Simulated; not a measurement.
# Ti2Co: convergence and cost

The task, for Ti2Co: sweep the k-point mesh shifted by half a step.

Computed with an electronic-structure code (DFT PBEsol, scalar-relativistic, plane waves, PAW, unless a step's input says otherwise).

4 further runs of the same task are left out: 3 for a known fault of the program, 1 set aside as unsound or not needed.

## 1. The structure to begin with

It takes space group Fd-3m (No. 227, cubic). The conventional cell has a = 6.730 Å, b = 6.730 Å, c = 6.730 Å, α = 90.00°, β = 90.00°, γ = 90.00°. Around Ti (site symmetry -3m) lie 6 Ti at 2.38 Å. Around Co (site symmetry -43m) lie 12 Ti at 2.79 Å and 4 Co at 2.91 Å.

Structure file:

```cif
data_structure
_symmetry_space_group_name_H-M 'P 1'
_symmetry_Int_Tables_number 1
_cell_length_a 4.7588
_cell_length_b 4.7588
_cell_length_c 4.7588
_cell_angle_alpha 60.000
_cell_angle_beta 60.000
_cell_angle_gamma 60.000
_cell_volume 76.21
loop_
_atom_site_label
_atom_site_type_symbol
_atom_site_fract_x
_atom_site_fract_y
_atom_site_fract_z
_atom_site_occupancy
Ti1 Ti 0.12500 0.12500 0.12500 1
Ti2 Ti 0.62500 0.12500 0.12500 1
Ti3 Ti 0.12500 0.12500 0.62500 1
Ti4 Ti 0.12500 0.62500 0.12500 1
Co1 Co 0.50000 0.50000 0.50000 1
Co2 Co 0.75000 0.75000 0.75000 1
```

The structure comes from the Crystallography Open Database; it is used as listed.

## 2. The base run, which the others are set against

Contents of input.yaml:

```yaml
crystal:
  lattice:
    - [0.0, 3.365, 3.365]
    - [3.365, 0.0, 3.365]
    - [3.365, 3.365, 0.0]
  atoms:
    - { symbol: Ti, position: [0.125, 0.125, 0.125] }
    - { symbol: Ti, position: [0.625, 0.125, 0.125] }
    - { symbol: Ti, position: [0.125, 0.125, 0.625] }
    - { symbol: Ti, position: [0.125, 0.625, 0.125] }
    - { symbol: Co, position: [0.5, 0.5, 0.5], spin: 0.65 }
    - { symbol: Co, position: [0.75, 0.75, 0.75], spin: 0.65 }
basis:
  ecutwfc: 420
kpoints:
  mp_grid: { grid: [10, 10, 10] }
hamiltonian:
  xc: pbesol
scf:
  occupations: { method: gaussian, width: 0.1 }
output:
  forces: true
  stress: true
  eigenvalues: true
  populations: true
  write_density: true
  write_potential: true
  elf: true
  volumetric_format: npy
magnetization:
  spin_polarized: true
```


## 3. K-point mesh shifted by half a step: 4×4×4

Contents of input.yaml:

```yaml
crystal:
  lattice:
    - [0.0, 3.365, 3.365]
    - [3.365, 0.0, 3.365]
    - [3.365, 3.365, 0.0]
  atoms:
    - { symbol: Ti, position: [0.125, 0.125, 0.125] }
    - { symbol: Ti, position: [0.625, 0.125, 0.125] }
    - { symbol: Ti, position: [0.125, 0.125, 0.625] }
    - { symbol: Ti, position: [0.125, 0.625, 0.125] }
    - { symbol: Co, position: [0.5, 0.5, 0.5], spin: 0.59 }
    - { symbol: Co, position: [0.75, 0.75, 0.75], spin: 0.59 }
basis:
  ecutwfc: 420
kpoints:
  mp_grid: { grid: [4, 4, 4], shift: [0.5, 0.5, 0.5] }
hamiltonian:
  xc: pbesol
scf:
  occupations: { method: gaussian, width: 0.1 }
output:
  forces: true
  stress: true
  eigenvalues: true
  populations: true
magnetization:
  spin_polarized: true
```

On the command line:

```console
> dft run input.yaml --threads 1 --pin off --max-ram 2560MiB --backend cpu --events-out ev --progress --plain --runs-dir out
```

Standard output (excerpt; [...] marks lines left out):

```text
Warning: crystal.symmetry: narrowed to the stabiliser of the k-point mesh — unitary ops 48 → 12; excluded 36 operations that carry a point of the 4×4×4 mesh (shift [0.5, 0.5, 0.5]) off the mesh (the run samples exactly the mesh kpoints.mp_grid names, as under crystal.symmetry.detect: [...]
Warning: RAYON_NUM_THREADS=1 ignored (pool sized by the plan → 1); use --threads N
[...]
Pseudopotentials: kind: paw
Pseudopotential: Ti, paw, valence charge 12, recommended cutoff 420 eV (normal), Ti.paw
Pseudopotential: Co, paw, valence charge 17, recommended cutoff 420 eV (normal), Co.paw
Functional definition: PBEsol
[...]
Crystal: 6 atoms, lattice volume = 76.205 Å³
Basis set: ecut = 420 eV, 1459 PW (Γ), exchange–correlation on 64×64×64 points (8 copies of the dense FFT grid, shifted against one another)
Bands: 50, of which v1, the nominal top of the filled ones, is band 41 counted from 1 (40 counted from 0)
Symmetry: 12 space group operations
k-points: 10 of 64
[...]
Starting moments: Σ|m| = 1.18 μB on 2 of 6 sites
[...]
SCF iter   1: F=—  HF=-20082.041960 eV  |F-HF|=—  |Δ(HF+E_count)|=         —  Δρ=1.54e-1 (↑3.28e-2 ↓1.54e-1)  dr2=2.34e1  dr2_m=3.10e0  M=2.658 μB ∫|m|=3.054 μB  β_m=0.30  ethr=3.10e-3  ⟨swp⟩=4.6  Hψ=3287  notcnv=0
[...]
spin=Collinear: Kerker preconditioning applied to the charge; magnetization (m = ρ↑ − ρ↓) channel mixes plain (no charge-response kernel on spin).
[...]
SCF iter  16: F=-20078.597260 eV  HF=-20078.597260 eV  |F-HF|=1.85e-8  |Δ(HF+E_count)|=   2.51e-9  Δρ=3.19e-6 (↑2.01e-6 ↓3.19e-6)  dr2=2.01e-8  dr2_m=3.80e-10  M=1.308 μB ∫|m|=1.552 μB  ethr=7.08e-12  ⟨swp⟩=7.0  Hψ=2980  notcnv=0
[...]
SCF converged after 16 iterations
Magnetization: 1.3080 μB (41.6540 up, 40.3460 down)
Absolute magnetization: 1.5594 μB (∫|ρ↑−ρ↓|, with the PAW one-centre terms)
Spin contamination: 0.0605 ħ² per cell (⟨S²⟩ above its minimum at these occupations)
Per-site moments (μB) at R_I (Å): [(0.07151088417588009, 0.981508406460752), (0.05356795247445014, 0.981508406460752), (0.05356795247445017, 0.981508406460752), (0.053567952474450196, 0.981508406460752), (0.5568398068093825, 1.1509206245156731), (0.5568398068093829, 1.1509206245156731)]
Free energy (F): -20078.597260 eV
[...]
E sigma→0 (E₀):  -20078.573485 eV
Entropy (-TS):   -0.047551 eV (-7.925 meV/atom)
Fermi energy:    17.067108 eV
[...]
--- Forces (eV/Å), atoms counted from 1 ---
  atom   1  Ti     0.00000000    -0.00000000     0.00000000
  atom   2  Ti     0.00000000    -0.00000000     0.00000000
  atom   3  Ti     0.00000000    -0.00000000    -0.00000000
  atom   4  Ti     0.00000000    -0.00000000    -0.00000000
  atom   5  Co     0.01148287     0.01148287     0.01148287
  atom   6  Co    -0.01148287    -0.01148287    -0.01148287
[...]
--- Stress (GPa, compression-positive) ---
       16.179363       0.130478       0.130478
        0.130478      16.179363       0.130478
        0.130478       0.130478      16.179363
  P = ⅓ Tr σ = 16.1794 GPa (161.794 kbar)
--- Band table (eV; the first three rows and the last of 20) ---
[...]
--- Löwdin populations: 6 sites ---
  site symbol       q [e]    m [muB]
     0     Ti     11.9667     0.0716
     1     Ti     11.9709     0.0509
     2     Ti     11.9709     0.0509
     3     Ti     11.9709     0.0509
     4     Co     16.6778     0.5597
     5     Co     16.6778     0.5597
  spilling = 0.009328 (of n_electrons = 82.000000)
```

It took 12 s on 1 thread of Intel Xeon Platinum 8259CL at 2.50GHz (Skylake/Cascade Lake), shared host; peak memory 0.48 GiB.

Result: -3346.4289 eV/atom at zero smearing, pressure 16.18 GPa, largest force 0.020 eV/Å and no gap on the mesh. Site moments in spheres: Ti +0.07, Ti +0.05 (×3), Co +0.56 (×2) μB; cell moment 1.31 μB. The log warns that the mesh lowers the symmetry.

## 4. K-point mesh shifted by half a step: 6×6×6

Edit input.yaml of step 3 so:

```diff
@@ -15,3 +15,3 @@
 kpoints:
-  mp_grid: { grid: [4, 4, 4], shift: [0.5, 0.5, 0.5] }
+  mp_grid: { grid: [6, 6, 6], shift: [0.5, 0.5, 0.5] }
 hamiltonian:
```

On the command line:

```console
> dft run input.yaml --threads 1 --pin off --max-ram 2560MiB --backend cpu --events-out ev --progress --plain --runs-dir out
```

Standard output:

```text
Warning: crystal.symmetry: narrowed to the stabiliser of the k-point mesh — unitary ops 48 → 12; excluded 36 operations that carry a point of the 6×6×6 mesh (shift [0.5, 0.5, 0.5]) off the mesh (the run samples exactly the mesh kpoints.mp_grid names, as under crystal.symmetry.detect: false, and its converged state has the mesh's symmetry, not the crystal's; ε∞, the Born charges and the force constants of a linear response (`dielectric:` by the response, `phonons.method: dfpt`) are averaged over those of the crystal's operations that the state keeps within a tolerance, where `mesh_tensors`, `unaveraged_element` or `gamma_mean_max_change_ev_ang2` stands beside them; a row that `dielectric.field_direction` solves alone is averaged likewise, with nothing beside; a Γ-centred mesh of equal divisions is mapped onto itself by every operation and keeps the whole group, as does a half-shifted one under kpoints.further_shifts: images)
Warning: RAYON_NUM_THREADS=1 ignored (pool sized by the plan → 1); use --threads N
Engine: dft, x86_64-unknown-linux-gnu
Pseudopotentials: kind: paw
Pseudopotential: Ti, paw, valence charge 12, recommended cutoff 420 eV (normal), Ti.paw
Pseudopotential: Co, paw, valence charge 17, recommended cutoff 420 eV (normal), Co.paw
Functional definition: PBEsol
  exchange = pbesol_x
  correlation = pbesol_c
Crystal: 6 atoms, lattice volume = 76.205 Å³
Basis set: ecut = 420 eV, 1459 PW (Γ), exchange–correlation on 64×64×64 points (8 copies of the dense FFT grid, shifted against one another)
Bands: 50, of which v1, the nominal top of the filled ones, is band 41 counted from 1 (40 counted from 0)
Symmetry: 12 space group operations
k-points: 28 of 216
Non-local potential: Ti, projectors of the file, l = 0: 3, l = 1: 2, l = 2: 3, l = 3: 1
Non-local potential: Co, projectors of the file, l = 0: 3, l = 1: 2, l = 2: 3, l = 3: 1
PAW form: soft (Blöchl's): semilocal exchange-correlation on the pseudo side does not see the compensation charge
PAW frozen core: Ti, regenerated for the run's functional, and the local potential with it (the file was generated under x = pbe(κ = 0.804, μ = 0.2195149727645171), c = pbe(β = 0.06672455060314922))
PAW frozen core: Co, regenerated for the run's functional, and the local potential with it (the file was generated under x = pbe(κ = 0.804, μ = 0.2195149727645171), c = pbe(β = 0.06672455060314922))
PAW one-centre angular grid: Ti, 590 points (default); XC on 64 Gauss nodes
PAW one-centre angular grid: Co, 590 points (default); XC on 64 Gauss nodes
Initial density: superposition of atomic densities (chi_scale 0.1, normalization cell)
Starting moments: Σ|m| = 1.18 μB on 2 of 6 sites
Initial wavefunctions: pseudopotential atomic-orbital guess
Functional: x = pbesol(κ = 0.804, μ = 0.12345679012345678), c = pbesol(β = 0.046)
SCF iter   1: F=—  HF=-20082.044708 eV  |F-HF|=—  |Δ(HF+E_count)|=         —  Δρ=1.55e-1 (↑3.27e-2 ↓1.55e-1)  dr2=2.39e1  dr2_m=3.21e0  M=2.658 μB ∫|m|=3.087 μB  β_m=0.30  ethr=3.10e-3  ⟨swp⟩=4.5  Hψ=9181  notcnv=0
Mixer restart at iter 1: flushing history
preconditioner: auto → Kerker (q_TF=auto, 2.762 Å⁻¹)  [metal: Δε(μ)=0.007 eV  Ē_g=3.610 eV  σ=0.100 eV  W_gap=0.04  n_scr=26 (ndim 8)  ℏωp=24.8 eV  f_vac=0.000  D(μ)=5.15/eV (n_scr^D=58)]
spin=Collinear: Kerker preconditioning applied to the charge; magnetization (m = ρ↑ − ρ↓) channel mixes plain (no charge-response kernel on spin).
SCF iter   2: F=—  HF=-20077.712298 eV  |F-HF|=—  |Δ(HF+E_count)|=    4.33e0  Δρ=5.70e-2 (↑5.70e-2 ↓5.23e-2)  dr2=2.06e0  dr2_m=1.77e0  M=2.541 μB ∫|m|=3.117 μB  β_m=0.35  ethr=3.10e-3  ⟨swp⟩=3.0  Hψ=6199  notcnv=0  defer=125
SCF iter   3: F=—  HF=-20077.606975 eV  |F-HF|=—  |Δ(HF+E_count)|=   1.05e-1  Δρ=2.40e-2 (↑2.40e-2 ↓1.74e-2)  dr2=6.28e-1  dr2_m=1.77e-1  M=2.170 μB ∫|m|=2.811 μB  β_m=0.45  ethr=2.51e-3  ⟨swp⟩=2.3  Hψ=4321  notcnv=0  defer=124
SCF iter   4: F=—  HF=-20078.050046 eV  |F-HF|=—  |Δ(HF+E_count)|=   4.43e-1  Δρ=3.14e-2 (↑7.93e-3 ↓3.14e-2)  dr2=5.49e-1  dr2_m=2.08e-1  M=1.568 μB ∫|m|=2.241 μB  β_m=0.40  ethr=7.65e-4  ⟨swp⟩=2.1  Hψ=4073  notcnv=0  defer=126
SCF iter   5: F=—  HF=-20078.442620 eV  |F-HF|=—  |Δ(HF+E_count)|=   3.93e-1  Δρ=7.54e-3 (↑7.54e-3 ↓5.55e-3)  dr2=1.04e-1  dr2_m=9.63e-3  M=1.489 μB ∫|m|=2.040 μB  β_m=0.56  ethr=6.70e-4  ⟨swp⟩=2.1  Hψ=4138  notcnv=0  defer=125
SCF iter   6: F=—  HF=-20078.606206 eV  |F-HF|=—  |Δ(HF+E_count)|=   1.64e-1  Δρ=5.37e-3 (↑5.37e-3 ↓4.21e-3)  dr2=7.46e-2  dr2_m=1.39e-3  M=1.149 μB ∫|m|=1.567 μB  β_m=0.46  ethr=1.27e-4  ⟨swp⟩=2.6  Hψ=5345  notcnv=0  defer=123
SCF iter   7: F=—  HF=-20078.603011 eV  |F-HF|=—  |Δ(HF+E_count)|=   3.20e-3  Δρ=2.87e-3 (↑2.03e-3 ↓2.87e-3)  dr2=3.18e-3  dr2_m=3.71e-3  M=1.066 μB ∫|m|=1.451 μB  β_m=0.73  ethr=9.10e-5  ⟨swp⟩=2.0  Hψ=3746  notcnv=0  defer=122
SCF iter   8: F=—  HF=-20078.606054 eV  |F-HF|=—  |Δ(HF+E_count)|=   3.04e-3  Δρ=1.20e-3 (↑1.20e-3 ↓3.47e-4)  dr2=9.59e-4  dr2_m=2.46e-4  M=1.045 μB ∫|m|=1.372 μB  β_m=0.85  ethr=3.88e-6  ⟨swp⟩=2.0  Hψ=3781  notcnv=0  defer=123
SCF iter   9: F=—  HF=-20078.606110 eV  |F-HF|=—  |Δ(HF+E_count)|=   5.65e-5  Δρ=4.82e-4 (↑4.82e-4 ↓2.50e-4)  dr2=3.03e-4  dr2_m=3.20e-5  M=1.047 μB ∫|m|=1.350 μB  β_m=0.93  ethr=1.17e-6  ⟨swp⟩=1.7  Hψ=3199  notcnv=0  defer=121
SCF iter  10: F=—  HF=-20078.606154 eV  |F-HF|=—  |Δ(HF+E_count)|=   4.36e-5  Δρ=2.00e-4 (↑1.26e-4 ↓2.00e-4)  dr2=6.89e-5  dr2_m=6.68e-6  M=1.051 μB ∫|m|=1.340 μB  β_m=0.96  ethr=3.69e-7  ⟨swp⟩=1.5  Hψ=3201  notcnv=0  defer=121
SCF iter  11: F=—  HF=-20078.606157 eV  |F-HF|=—  |Δ(HF+E_count)|=   2.64e-6  Δρ=3.32e-5 (↑3.10e-5 ↓3.32e-5)  dr2=2.11e-6  dr2_m=2.28e-7  M=1.054 μB ∫|m|=1.340 μB  β_m=0.95  ethr=8.40e-8  ⟨swp⟩=2.0  Hψ=3681  notcnv=0  defer=121
SCF iter  12: F=—  HF=-20078.606157 eV  |F-HF|=—  |Δ(HF+E_count)|=   2.54e-7  Δρ=2.81e-5 (↑2.10e-5 ↓2.81e-5)  dr2=1.73e-6  dr2_m=4.81e-8  M=1.055 μB ∫|m|=1.341 μB  β_m=0.98  ethr=2.58e-9  ⟨swp⟩=2.2  Hψ=4326  notcnv=0  defer=121
SCF iter  13: F=—  HF=-20078.606157 eV  |F-HF|=—  |Δ(HF+E_count)|=   2.06e-7  Δρ=2.25e-5 (↑4.96e-6 ↓2.25e-5)  dr2=5.80e-7  dr2_m=5.95e-8  M=1.056 μB ∫|m|=1.342 μB  β_m=0.99  ethr=2.10e-9  ⟨swp⟩=1.7  Hψ=3102  notcnv=0  defer=121
SCF iter  14: F=—  HF=-20078.606157 eV  |F-HF|=—  |Δ(HF+E_count)|=   7.32e-9  Δρ=1.19e-5 (↑6.65e-6 ↓1.19e-5)  dr2=2.19e-7  dr2_m=6.25e-9  M=1.057 μB ∫|m|=1.342 μB  β_m=0.82  ethr=7.07e-10  ⟨swp⟩=2.0  Hψ=3691  notcnv=0  defer=121
SCF iter  15: F=—  HF=-20078.606157 eV  |F-HF|=—  |Δ(HF+E_count)|=   6.32e-9  Δρ=6.08e-6 (↑3.02e-6 ↓6.08e-6)  dr2=5.31e-8  dr2_m=2.22e-9  M=1.057 μB ∫|m|=1.342 μB  β_m=0.83  ethr=2.67e-10  ⟨swp⟩=1.9  Hψ=2957  notcnv=0  defer=121
SCF iter  16: F=—  HF=-20078.606157 eV  |F-HF|=—  |Δ(HF+E_count)|=   4.45e-9  Δρ=8.93e-6 (↑4.05e-6 ↓8.93e-6)  dr2=1.28e-7  dr2_m=4.75e-9  M=1.057 μB ∫|m|=1.342 μB  β_m=0.92  ethr=6.47e-11  ⟨swp⟩=2.0  Hψ=3133  notcnv=0  defer=121
SCF iter  17: F=-20078.606157 eV  HF=-20078.606157 eV  |F-HF|=1.10e-9  |Δ(HF+E_count)|=   4.15e-9  Δρ=9.18e-7 (↑5.13e-7 ↓9.18e-7)  dr2=1.31e-9  dr2_m=3.85e-11  M=1.057 μB ∫|m|=1.342 μB  ethr=6.47e-11  ⟨swp⟩=7.5  Hψ=8726  notcnv=0
SCF 1 converged in 17 iterations: F = -20078.606157 eV  dr2 = 1.31e-9
SCF converged after 17 iterations
Magnetization: 1.0566 μB (41.5283 up, 40.4717 down)
Absolute magnetization: 1.3600 μB (∫|ρ↑−ρ↓|, with the PAW one-centre terms)
Spin contamination: 0.0672 ħ² per cell (⟨S²⟩ above its minimum at these occupations)
Per-site moments (μB) at R_I (Å): [(0.019368302121613147, 0.981508406460752), (0.025666359542868278, 0.981508406460752), (0.025666359542868354, 0.981508406460752), (0.02566635954286812, 0.981508406460752), (0.5195933751150807, 1.1509206245156731), (0.5195933751150806, 1.1509206245156731)]
Free energy (F): -20078.606157 eV
Harris-Foulkes:  -20078.606157 eV  (|F-HF|=1.10e-9)
Internal energy: -20078.561096 eV  (E = F + TS)
E sigma→0 (E₀):  -20078.583627 eV
Entropy (-TS):   -0.045061 eV (-7.510 meV/atom)
Fermi energy:    17.061307 eV
--- Per-component energies (eV) ---
  E_band       = -937.620332
  E_kinetic    = 2032.340247
  E_local      = -8945.185441  (includes V_loc(G=0)·N_el)
  E_nonlocal   = 952.879904
  E_hartree    = 3797.526978
  E_xc         = -711.518864
  E_vxc        = -907.426583  (∫ρ·V_xc dr)
  E_paw        = -7060.732265  (= ΣΔE_a)
  E_vpaw       = -1665.280145  (= ΣTr[D̂ρ^β])
  E_aug_tail   = 0.000560  (compensation charges beyond the density's cutoff)
  E_ewald      = -10144.806592
  E_core_change = 0.934376  (= ΣΔE_core)
  E_smearing   = -0.045061  (= −TS)
  E_closure    = 0.000000  (closes the sum)
  Σ components = -20078.606157   (vs F -20078.606157, Δ=0.00e0)
--- Forces (eV/Å), atoms counted from 1 ---
  atom   1  Ti     0.00000000     0.00000000     0.00000000
  atom   2  Ti     0.00000000    -0.00000000     0.00000000
  atom   3  Ti     0.00000000    -0.00000000     0.00000000
  atom   4  Ti     0.00000000     0.00000000     0.00000000
  atom   5  Co    -0.01077723    -0.01077723    -0.01077723
  atom   6  Co     0.01077723     0.01077723     0.01077723
  max |Σ_I F_I| component: 1.04e-17 eV/Å
--- Stress (GPa, compression-positive) ---
       16.001437      -0.000424      -0.000424
       -0.000424      16.001437      -0.000424
       -0.000424      -0.000424      16.001437
  P = ⅓ Tr σ = 16.0014 GPa (160.014 kbar)
--- Band table (eV; the first three rows and the last of 56) ---
  k-point 0 ↑: bands = ["-77.4323", "-77.4284", "-40.8321", "-40.8321", "-40.8280", "-40.8161", "-40.8161", "-40.8124", "-38.9533", "-38.2508", "-38.2295", "-38.2295", "-17.1380", "-15.7040", "-15.6954", "-15.6954", "-15.2312", "-15.2312", "-14.1745", "-14.1745", "-14.1472", "-13.9740", "-13.9208", "-13.9208", "10.5963", "12.7689", "14.3977", "14.3977", "14.4064", "14.6158", "14.7620", "14.7620", "15.3712", "15.3712", "15.7871", "15.7871", "15.8128", "15.8931", "15.8931", "16.9634", "16.9751", "16.9751", "17.0236", "17.0236", "20.8836", "20.9486", "20.9486", "21.0721", "21.1566", "21.1566"]
  k-point 1 ↑: bands = ["-77.4321", "-77.4287", "-40.8324", "-40.8324", "-40.8282", "-40.8165", "-40.8158", "-40.8122", "-38.9086", "-38.2943", "-38.2360", "-38.2298", "-16.9806", "-15.6758", "-15.6306", "-15.6049", "-15.2113", "-15.1678", "-14.3352", "-14.2330", "-14.1685", "-14.1580", "-13.9813", "-13.9400", "11.0253", "13.1348", "14.2177", "14.4517", "14.4960", "14.5681", "14.8344", "15.0165", "15.3979", "15.4816", "15.7557", "15.8184", "15.9109", "16.0052", "16.0236", "16.9022", "16.9162", "16.9283", "17.1767", "17.3121", "19.8519", "20.0206", "20.1447", "20.5182", "20.9569", "20.9714"]
  k-point 2 ↑: bands = ["-77.4316", "-77.4292", "-40.8331", "-40.8328", "-40.8287", "-40.8172", "-40.8151", "-40.8115", "-38.8215", "-38.3866", "-38.2392", "-38.2304", "-16.7063", "-15.5639", "-15.5239", "-15.4653", "-15.0860", "-14.9839", "-14.7618", "-14.5131", "-14.4684", "-14.1701", "-14.0040", "-13.9621", "11.9869", "13.5179", "13.7645", "14.6060", "14.6453", "14.7137", "15.0963", "15.2955", "15.3798", "15.3966", "15.8930", "15.9579", "16.0703", "16.2287", "16.4433", "16.7412", "16.8094", "16.8155", "17.8076", "17.8366", "18.6107", "18.9425", "19.0847", "19.3168", "20.3672", "20.5554"]
  k-point 27 ↓: bands = ["-76.8274", "-76.8257", "-40.2445", "-40.2428", "-40.2383", "-40.2272", "-40.2231", "-40.2220", "-38.7257", "-38.4441", "-38.2084", "-38.2050", "-16.4598", "-15.5233", "-15.3950", "-15.2764", "-15.1476", "-14.9690", "-14.7693", "-14.6155", "-14.6151", "-14.2023", "-14.0576", "-13.9483", "12.8662", "13.3422", "13.8646", "14.8706", "14.9622", "15.0275", "15.5422", "15.6349", "15.7582", "15.7783", "16.1830", "16.3655", "16.5206", "16.6951", "16.8376", "16.8912", "16.9560", "17.0582", "17.8153", "18.2429", "18.3248", "18.4620", "18.7289", "19.5984", "19.9604", "20.1879"]
--- Löwdin populations: 6 sites ---
  site symbol       q [e]    m [muB]
     0     Ti     11.9680     0.0055
     1     Ti     11.9701     0.0136
     2     Ti     11.9701     0.0136
     3     Ti     11.9701     0.0136
     4     Co     16.6791     0.5231
     5     Co     16.6791     0.5231
  spilling = 0.009311 (of n_electrons = 82.000000)
```

It took 32 s on 1 thread of Intel Xeon Platinum 8259CL at 2.50GHz (Skylake/Cascade Lake), shared host; peak memory 0.55 GiB.

This run gives -3346.4306 eV/atom at zero smearing, pressure 16.00 GPa, largest force 0.019 eV/Å and no gap on the mesh. Site moments in spheres: Co +0.52 (×2) μB; cell moment 1.06 μB. The log warns that the mesh lowers the symmetry.

(Part 1 of 2 ends here.)
